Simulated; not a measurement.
# GaP₂H (singlet): one geometry, many settings at distance P2–P3 = 1.942 Å

Aim: run GaP₂H (singlet) at one geometry under a spread of methods and options, and see what each costs and gives.

The runs use an electronic-structure code, Gaussian basis; the settings change from run to run.

37 further runs of the same task are left out: 2 for a mislabelled method, 2 for a known fault of the program, 26 that didn't finish, 7 set aside as unsound or not needed.

## 1. What is computed

The geometry derives from a PBE0/def2-TZVP stationary point (not a proven minimum). One bond is set to the value named and the two fragments are kept rigid. No spin-orbit coupling is included. The filled d shell of Ga may be among the frozen orbitals whatever the setting's name suggests; the logs give the count.

4 atoms, charge 0, spin multiplicity 1.

Atoms are counted from 1 here; the program's logs count them from 0.

Bond lengths: Ga1–P2 2.452 Å, P2–P3 1.942 Å, P2–H4 1.608 Å. Angles: Ga1–P2–P3 168.7°, Ga1–P2–H4 53.9°, P3–P2–H4 114.8°.

As a file:

```xyz
4
charge 0, multiplicity 1
Ga   -0.00001   -0.26364    2.10351
P     0.00000   -0.44651   -0.34142
P    -0.00001   -0.20915   -2.26856
H     0.00002    0.91929    0.50647
```

## 2. HF/6-31G

in.yaml

```yaml
crystal:
  periodic: [false, false, false]
  atoms:
    - {symbol: Ga, position_ang: [-0.000007, -0.263635, 2.103509]}
    - {symbol: P, position_ang: [0.000002, -0.446508, -0.341417]}
    - {symbol: P, position_ang: [-0.000010, -0.209151, -2.268564]}
    - {symbol: H, position_ang: [0.000015, 0.919293, 0.506472]}
basis:
  gaussian: {orbitals: 6-31G}
magnetization: {spin_polarized: true, initial_magnetization: 0}
hamiltonian: {xc: hf}
scf: {lower_state_search: full}
output: {orbitals: {seedname: orbitals}}
```

On the command line:

```console
$ dft run in.yaml --threads 1 --pin off --events-out ev --progress --plain --max-ram 2393MiB
```

What it wrote:

```text
Functional definition: HF
  name "HF"
  cite "Fock, Z. Phys. 61, 126 (1930) doi:10.1007/BF01340294"
  parent pbe
  exchange = exact_x
  correlation = 0
562 factors; integrals over basis functions are off by at most 3.7e-4 eV
mean field evaluation 1: about -70879.3208 eV, gradient 8.8e0 eV
mean field evaluation 2: about -70879.3272 eV, gradient 8.8e0 eV
mean field evaluation 4: about -70880.2941 eV, gradient 1.4e0 eV
mean field evaluation 8: about -70880.3561 eV, gradient 4.2e-2 eV
mean field evaluation 16: about -70880.4293 eV, gradient 2.6e-2 eV
mean field evaluation 32: about -70880.2468 eV, gradient 1.3e0 eV
mean field evaluation 64: about -70880.3552 eV, gradient 6.0e-1 eV
mean field evaluation 96: about -70880.1644 eV, gradient 1.0e0 eV
mean field evaluation 128: about -70879.9183 eV, gradient 1.1e0 eV
mean field evaluation 160: about -70880.3557 eV, gradient 4.8e-2 eV
mean field evaluation 192: about -70880.2594 eV, gradient 2.1e0 eV
mean field evaluation 224: about -70880.2966 eV, gradient 4.3e-1 eV
mean field evaluation 256: about -70866.1673 eV, gradient 2.2e1 eV
mean field evaluation 288: about -70880.3558 eV, gradient 1.1e-4 eV
mean field -70880.42937105 eV, -2604.8077349056 hartree, gradient 2.5e-5 eV, S^2 0.498076; 10 other end points of the search recorded, 0 dependent functions left out
reference -70880.42937105 eV, -2604.8077349056 hartree; 31, 31 occupied and 26, 26 virtual orbitals, 562 factors
Total energy: -70880.42937105 eV, -2604.8077349056 hartree
```

Run time: 7.5 s. Hardware: 1 thread of Arm Neoverse V2, shared host.

From the report: ⟨S²⟩ of the determinant 0.498 (pure singlet: 0.00).

## 3. MP2 on RHF/def2-mTZVP

in.yaml, as its differences from that of step 2:

```diff
@@ -8,6 +8,4 @@
 basis:
-  gaussian: {orbitals: 6-31G}
-magnetization: {spin_polarized: true, initial_magnetization: 0}
-hamiltonian: {xc: hf}
-scf: {lower_state_search: full}
-output: {orbitals: {seedname: orbitals}}
+  gaussian: {orbitals: def2-mTZVP}
+magnetization: {spin_polarized: false}
+correlation: {method: mp2, electrons: outside_noble_gas}
```

Launched as before.

What it wrote (excerpt; [...] marks lines left out):

```text
Functional definition: HF
  name "HF"
  cite "Fock, Z. Phys. 61, 126 (1930) doi:10.1007/BF01340294"
  parent pbe
[...]
714 factors; integrals over basis functions are off by at most 8.7e-4 eV
[...]
mean field -70892.09803977 eV, -2605.2365505716 hartree, gradient 2.4e-6 eV, S^2 0.000000; 4 other end points of the search recorded, 0 dependent functions left out; unrestricted orbitals would lower it
24 core orbitals not correlated: weight in the atoms' cores, before any rotation towards them, 0.999 or more for the frozen orbitals, at most 0.001 for the correlated occupied ones
reference -70892.09803977 eV, -2605.2365505716 hartree; 7, 7 occupied and 52, 52 virtual orbitals, 714 factors
second order -7.22191498 eV of doubles, -0.00000000 eV of singles
Total energy: -70899.31995475 eV, -2605.5019510520 hartree
```

Run time: 3.1 s. Hardware: 1 thread of Arm Neoverse V2, shared host.

## 4. BCCD on UHF/def2-SVP

in.yaml, as its differences from that of step 3:

```diff
@@ -8,4 +8,5 @@
 basis:
-  gaussian: {orbitals: def2-mTZVP}
-magnetization: {spin_polarized: false}
-correlation: {method: mp2, electrons: outside_noble_gas}
+  gaussian: {orbitals: def2-SVP}
+magnetization: {spin_polarized: true, initial_magnetization: 0}
+correlation: {method: bccd, electrons: outside_noble_gas}
+accuracy: high
```

The command is unchanged.

What it wrote (excerpt; [...] marks lines left out):

```text
Functional definition: HF
  name "HF"
  cite "Fock, Z. Phys. 61, 126 (1930) doi:10.1007/BF01340294"
  parent pbe
[...]
1324 factors; integrals over basis functions are off by at most 7.2e-9 eV
[...]
mean field -70879.56512239 eV, -2604.7759743531 hartree, gradient 2.3e-8 eV, S^2 0.606313; 13 other end points of the search recorded, 0 dependent functions left out
determinant -70879.56512239 eV, -2604.7759743531 hartree, with singles and doubles -70887.89123046 eV, -2605.0819531808 hartree
determinant -70879.13746415 eV, -2604.7602582027 hartree, with singles and doubles -70887.14208009 eV, -2605.0544224128 hartree
determinant -70876.55863981 eV, -2604.6654881561 hartree, with singles and doubles -70884.97650435 eV, -2604.9748389719 hartree
determinant -70876.50593395 eV, -2604.6635512513 hartree, with singles and doubles -70885.05197283 eV, -2604.9776123877 hartree
24 core orbitals not correlated: weight in the atoms' cores, before any rotation towards them, 0.999 or more for the frozen orbitals, at most 0.001 for the correlated occupied ones
reference -70879.56512239 eV, -2604.7759743531 hartree; 7, 7 occupied and 42, 42 virtual orbitals, 1324 factors
second order -7.09117443 eV of doubles, -0.00000000 eV of singles
cycle   1  -8.32450225 eV  change    1.6e-3 eV  update   3.9e-2
[...]
cycle  34  -8.39448292 eV  change  -1.4e-10 eV  update   1.2e-9
Total energy: -70887.95960531 eV, -2605.0844659105 hartree
```

Wall time 58 s (1 thread of Arm Neoverse V2, shared host); peak memory 0.39 GiB.

From the report: ⟨S²⟩ of the determinant 0.606 (pure singlet: 0.00); correlation -8.3945 eV; largest double amplitude 0.07. The determinant is far from a pure spin state, so its energy mixes those of several spin states (harmless only where they are near-degenerate, as at dissociation).

## 5. BCCD(T) on UHF/cc-pVDZ

in.yaml, as its differences from that of step 4:

```diff
@@ -8,5 +8,4 @@
 basis:
-  gaussian: {orbitals: def2-SVP}
+  gaussian: {orbitals: cc-pVDZ}
 magnetization: {spin_polarized: true, initial_magnetization: 0}
-correlation: {method: bccd, electrons: outside_noble_gas}
-accuracy: high
+correlation: {method: bccd_t, electrons: outside_noble_gas}
```

The command is unchanged.

What it wrote (excerpt; [...] marks lines left out):

```text
Functional definition: HF
  name "HF"
  cite "Fock, Z. Phys. 61, 126 (1930) doi:10.1007/BF01340294"
  parent pbe
[...]
754 factors; integrals over basis functions are off by at most 9.6e-4 eV
[...]
mean field -70891.46822428 eV, -2605.2134052794 hartree, gradient 2.1e-6 eV, S^2 0.604647; 15 other end points of the search recorded, 0 dependent functions left out
determinant -70891.46822428 eV, -2605.2134052794 hartree, with singles and doubles -70899.90369234 eV, -2605.5234030128 hartree
determinant -70891.04940952 eV, -2605.1980141205 hartree, with singles and doubles -70899.15522375 eV, -2605.4958972995 hartree
determinant -70888.48988566 eV, -2605.1039533539 hartree, with singles and doubles -70897.01269645 eV, -2605.4171608734 hartree
determinant -70888.41512273 eV, -2605.1012058668 hartree, with singles and doubles -70897.07987454 eV, -2605.4196296228 hartree
24 core orbitals not correlated: weight in the atoms' cores, before any rotation towards them, 0.999 or more for the frozen orbitals, at most 0.001 for the correlated occupied ones
reference -70891.46822428 eV, -2605.2134052794 hartree; 7, 7 occupied and 37, 37 virtual orbitals, 754 factors
second order -7.21070527 eV of doubles, -0.00000000 eV of singles
cycle   1  -8.43612041 eV  change   -6.5e-4 eV  update   3.9e-2
[...]
cycle  17  -8.50665902 eV  change    2.9e-6 eV  update   5.9e-6
perturbative correction -0.51551707 eV, -0.0189449027 hartree
Total energy: -70900.49040037 eV, -2605.5449641352 hartree
```

Wall time 32 s (1 thread of Arm Neoverse V2, shared host).

From the report: ⟨S²⟩ of the determinant 0.605 (pure singlet: 0.00); correlation -9.0222 eV; largest double amplitude 0.07. The determinant is far from a pure spin state, so its energy mixes those of several spin states (harmless only where they are near-degenerate, as at dissociation).

## 6. The runs in one table

| level | correlated | functions | energy (eV) | time |
| --- | --- | --- | --- | --- |
| HF/6-31G |  | 57 | -70880.4294 | 7.5 s |
| MP2 on RHF/def2-mTZVP | outside noble gas | 83 | -70899.3200 | 3.1 s |
| BCCD on UHF/def2-SVP | outside noble gas | 73 | -70887.9596 | 58 s |
| BCCD(T) on UHF/cc-pVDZ | outside noble gas | 68 | -70900.4904 | 32 s |

## 7. What came out

| quantity | value |
| --- | --- |
| runs | 4 |
| quickest | MP2 on RHF/def2-mTZVP, 3.1 s |
| slowest | BCCD on UHF/def2-SVP, 58 s |

Total energies in different bases, with other cores or another treatment of relativity can't be set against each other. BCCD on UHF/def2-SVP took 18 times as long as MP2 on RHF/def2-mTZVP; the jobs differ in more than the method.
